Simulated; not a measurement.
# H2BrO (doublet): from Hartree-Fock to the top rungs at distance Br1–H2 along a hydrogen transfer = 1.631 Å, cc-pVDZ, part 2 of 2

Gaussian basis; cc-pVDZ, core rule «outside noble gas», up to 15 orbitals frozen. The steps go on from the part before.

## 11. CASSCF and MRCISD+Q, 15 electrons in 10 orbitals

Input file in.yaml:

```yaml
crystal:
  periodic: [false, false, false]
  atoms:
    - {symbol: Br, position_ang: [-1.860215, 0.234988, 0.000000]}
    - {symbol: H, position_ang: [-0.229215, 0.234988, 0.000000]}
    - {symbol: O, position_ang: [0.918785, 0.234988, 0.000000]}
    - {symbol: H, position_ang: [1.170644, -0.704963, 0.000000]}
basis:
  gaussian: {orbitals: cc-pVDZ}
magnetization: {spin_polarized: false, initial_magnetization: 1}
correlation: {method: fic_mrcisd_q, electrons: outside_noble_gas, active_space: {window: {electrons: 15, orbitals: 10}, shells: [{species: Br, l: s, shell: 4}, {species: Br, l: p, shell: 4}, {species: H, l: s, shell: 1}, {species: O, l: s, shell: 2}, {species: O, l: p, shell: 2}]}}
```

The run is started by

```
dft run in.yaml --threads 1 --pin off --events-out ev --progress --plain --max-ram 2393MiB
```

The program printed (excerpt; [...] marks lines left out):

```text
Functional definition: HF
  name "HF"
  cite "Fock, Z. Phys. 61, 126 (1930) doi:10.1007/BF01340294"
  parent pbe
[...]
918 factors; integrals over basis functions are off by at most 1.8e-7 eV
[...]
mean field -72064.60530163 eV, -2648.3253976911 hartree, gradient 1.9e-6 eV, S^2 0.750000; 12 other end points of the search recorded, 0 dependent functions left out
reference -72064.60530163 eV, -2648.3253976911 hartree; 23, 22 occupied and 28, 29 virtual orbitals, 918 factors
state -72066.54651174 eV, -2648.3967358469 hartree
contracted CI cycle   1: correlation 0.00000000 eV, 0.0000000000 hartree, residual 2.70e1 eV
contracted CI cycle   2: correlation -6.83295691 eV, -0.2511065350 hartree, residual 4.74e0 eV
contracted CI cycle   3: correlation -7.06143346 eV, -0.2595028934 hartree, residual 1.02e0 eV
contracted CI cycle   4: correlation -7.07283656 eV, -0.2599219496 hartree, residual 2.66e-1 eV
contracted CI cycle   5: correlation -7.07360372 eV, -0.2599501420 hartree, residual 5.80e-2 eV
contracted CI cycle   6: correlation -7.07363679 eV, -0.2599513575 hartree, residual 1.17e-2 eV
contracted CI cycle   7: correlation -7.07363819 eV, -0.2599514087 hartree, residual 2.51e-3 eV
contracted CI cycle   8: correlation -7.07363825 eV, -0.2599514111 hartree, residual 5.34e-4 eV
state -72066.54651174 eV, -2648.3967358469 hartree; corrected -72074.20294200 eV, -2648.6781044693 hartree
Total energy: -72074.20294200 eV, -2648.6781044693 hartree
Checks for a lower state left out: starts, orbital_swaps
```

It took 10 s on 1 thread of AMD EPYC 7R43, shared host; peak memory 0.57 GiB.

From the report: 2,752 determinants; active occupations 2.00, 2.00, 2.00, 2.00, 2.00, 1.98, 1.96, 1.00, 0.04, 0.03.

## 12. CASSCF and NEVPT2, 15 electrons in 10 orbitals

Input file in.yaml:

```yaml
crystal:
  periodic: [false, false, false]
  atoms:
    - {symbol: Br, position_ang: [-1.860215, 0.234988, 0.000000]}
    - {symbol: H, position_ang: [-0.229215, 0.234988, 0.000000]}
    - {symbol: O, position_ang: [0.918785, 0.234988, 0.000000]}
    - {symbol: H, position_ang: [1.170644, -0.704963, 0.000000]}
basis:
  gaussian: {orbitals: cc-pVDZ}
magnetization: {spin_polarized: false, initial_magnetization: 1}
correlation: {method: sc_nevpt2, electrons: outside_noble_gas, active_space: {window: {electrons: 15, orbitals: 10}, shells: [{species: Br, l: s, shell: 4}, {species: Br, l: p, shell: 4}, {species: H, l: s, shell: 1}, {species: O, l: s, shell: 2}, {species: O, l: p, shell: 2}]}}
```

Launched as before.

The program printed (excerpt; [...] marks lines left out):

```text
Functional definition: HF
  name "HF"
  cite "Fock, Z. Phys. 61, 126 (1930) doi:10.1007/BF01340294"
  parent pbe
[...]
918 factors; integrals over basis functions are off by at most 1.8e-7 eV
[...]
mean field -72064.60530163 eV, -2648.3253976911 hartree, gradient 1.9e-6 eV, S^2 0.750000; 12 other end points of the search recorded, 0 dependent functions left out
reference -72064.60530163 eV, -2648.3253976911 hartree; 23, 22 occupied and 28, 29 virtual orbitals, 918 factors
state -72066.54651174 eV, -2648.3967358469 hartree
state -72066.54651174 eV, -2648.3967358469 hartree; corrected -72072.88266317 eV, -2648.6295851170 hartree
Total energy: -72072.88266317 eV, -2648.6295851170 hartree
Checks for a lower state left out: starts, orbital_swaps
```

Wall time 7 s (1 thread of AMD EPYC 7R43, shared host).

From the report: 2,752 determinants; active occupations 2.00, 2.00, 2.00, 2.00, 2.00, 1.98, 1.96, 1.00, 0.04, 0.03.

## 13. Natural occupations

Natural occupations of the CASSCF valence state about the gap (report; correlated orbitals 4 to 10): 1.999, 1.997, 1.975, 1.959, 1.004, 0.042, 0.025. The count of effectively unpaired electrons, Σ n²(2 − n)², is 1.02; a single determinant of this spin has 1.

## 14. All levels against the top one

The yardstick is UCCSDT(Q), where the cluster series has nearly closed. Rows without a time come out of other runs: HF, MP2 and CCSD of CCSD(T), CCSDT of CCSDT(Q), CASSCF and MRCISD of the multireference runs.

Differences are taken before rounding.

| method | energy from the lowest RHF (kJ/mol) | from UCCSDT(Q) (kJ/mol) | time |
| --- | --- | --- | --- |
| RHF | 0.0 | +931.6 |  |
| UHF | -38.4 | +893.3 |  |
| RMP2 | -861.1 | +70.5 |  |
| UMP2 | -841.1 | +90.5 |  |
| CISD | -833.3 | +98.3 | 7 s |
| RCCSD | -909.9 | +21.7 |  |
| UCCSD | -911.3 | +20.3 |  |
| RCCSD(T) | -928.0 | +3.7 | 14 s |
| UCCSD(T) | -927.9 | +3.7 | 8.5 s |
| BCCD(T) | -927.9 | +3.7 | 10 s |
| RCCSDT | -929.2 | +2.5 |  |
| UCCSDT | -929.4 | +2.2 |  |
| RCCSDT(Q) | -931.6 | +0.1 | 55 s |
| UCCSDT(Q) | -931.6 | 0 | 48 s |
| CASSCF pair | -90.4 | +841.3 |  |
| MRCISD pair | -850.5 | +81.1 |  |
| MRCISD+Q pair | -920.4 | +11.2 | 8.5 s |
| CASSCF valence | -187.3 | +744.3 |  |
| NEVPT2 valence | -798.6 | +133.0 | 7 s |
| MRCISD valence | -869.8 | +61.8 |  |
| MRCISD+Q valence | -926.0 | +5.6 | 10 s |

Among the levels timed on like hardware and quicker than the yardstick, those that no quicker one beats, quickest first: CISD (7 s, +98.3 kJ/mol); UCCSD(T) (8.5 s, +3.7 kJ/mol); BCCD(T) (10 s, +3.7 kJ/mol); RCCSD(T) (14 s, +3.7 kJ/mol).

Not comparable, so not listed: CASSCF and NEVPT2, 3 electrons in 3 orbitals (they don't share determinant, frozen orbitals or solution with the rows shown, or repeat one).

## 15. Outcome

What follows sums up all 2 parts.

| quantity | value |
| --- | --- |
| UCCSDT(Q) below the RHF energy | -9.6556 eV |
| RMP2 from UCCSDT(Q) | +70.5 kJ/mol |
| UMP2 from UCCSDT(Q) | +90.5 kJ/mol |
| RCCSD from UCCSDT(Q) | +21.7 kJ/mol |
| RCCSD(T) from UCCSDT(Q) | +3.7 kJ/mol |
| UCCSD(T) from UCCSDT(Q) | +3.7 kJ/mol |
| RCCSDT(Q) from UCCSDT(Q) | +0.1 kJ/mol |
| MRCISD+Q pair from UCCSDT(Q) | +11.2 kJ/mol |
| NEVPT2 valence from UCCSDT(Q) | +133.0 kJ/mol |
| MRCISD+Q valence from UCCSDT(Q) | +5.6 kJ/mol |
| levels within 1 kcal/mol (43 meV) | RCCSD(T), UCCSD(T), BCCD(T), RCCSDT, UCCSDT, RCCSDT(Q) |
| T1 diagnostic | 0.021 |
| effectively unpaired electrons | 1.02 |

In words: RCCSD(T) misses by +3.7 kJ/mol, 0.4 % of the correlation energy. One determinant dominates. Of the multireference levels listed MRCISD+Q valence comes nearest in total energy (+5.6 kJ/mol), which doesn't show that its space is the better one. These misses are within one basis, not against nature; the frozen cores of restricted and unrestricted runs differ, which can shift their rows.

RCCSD(T) reaches 3.7 kJ/mol from the reference in 14 s, where UCCSDT(Q) took 48 s; the quickest level in the cost chart, CISD, takes 7 s and misses by 98.3 kJ/mol.
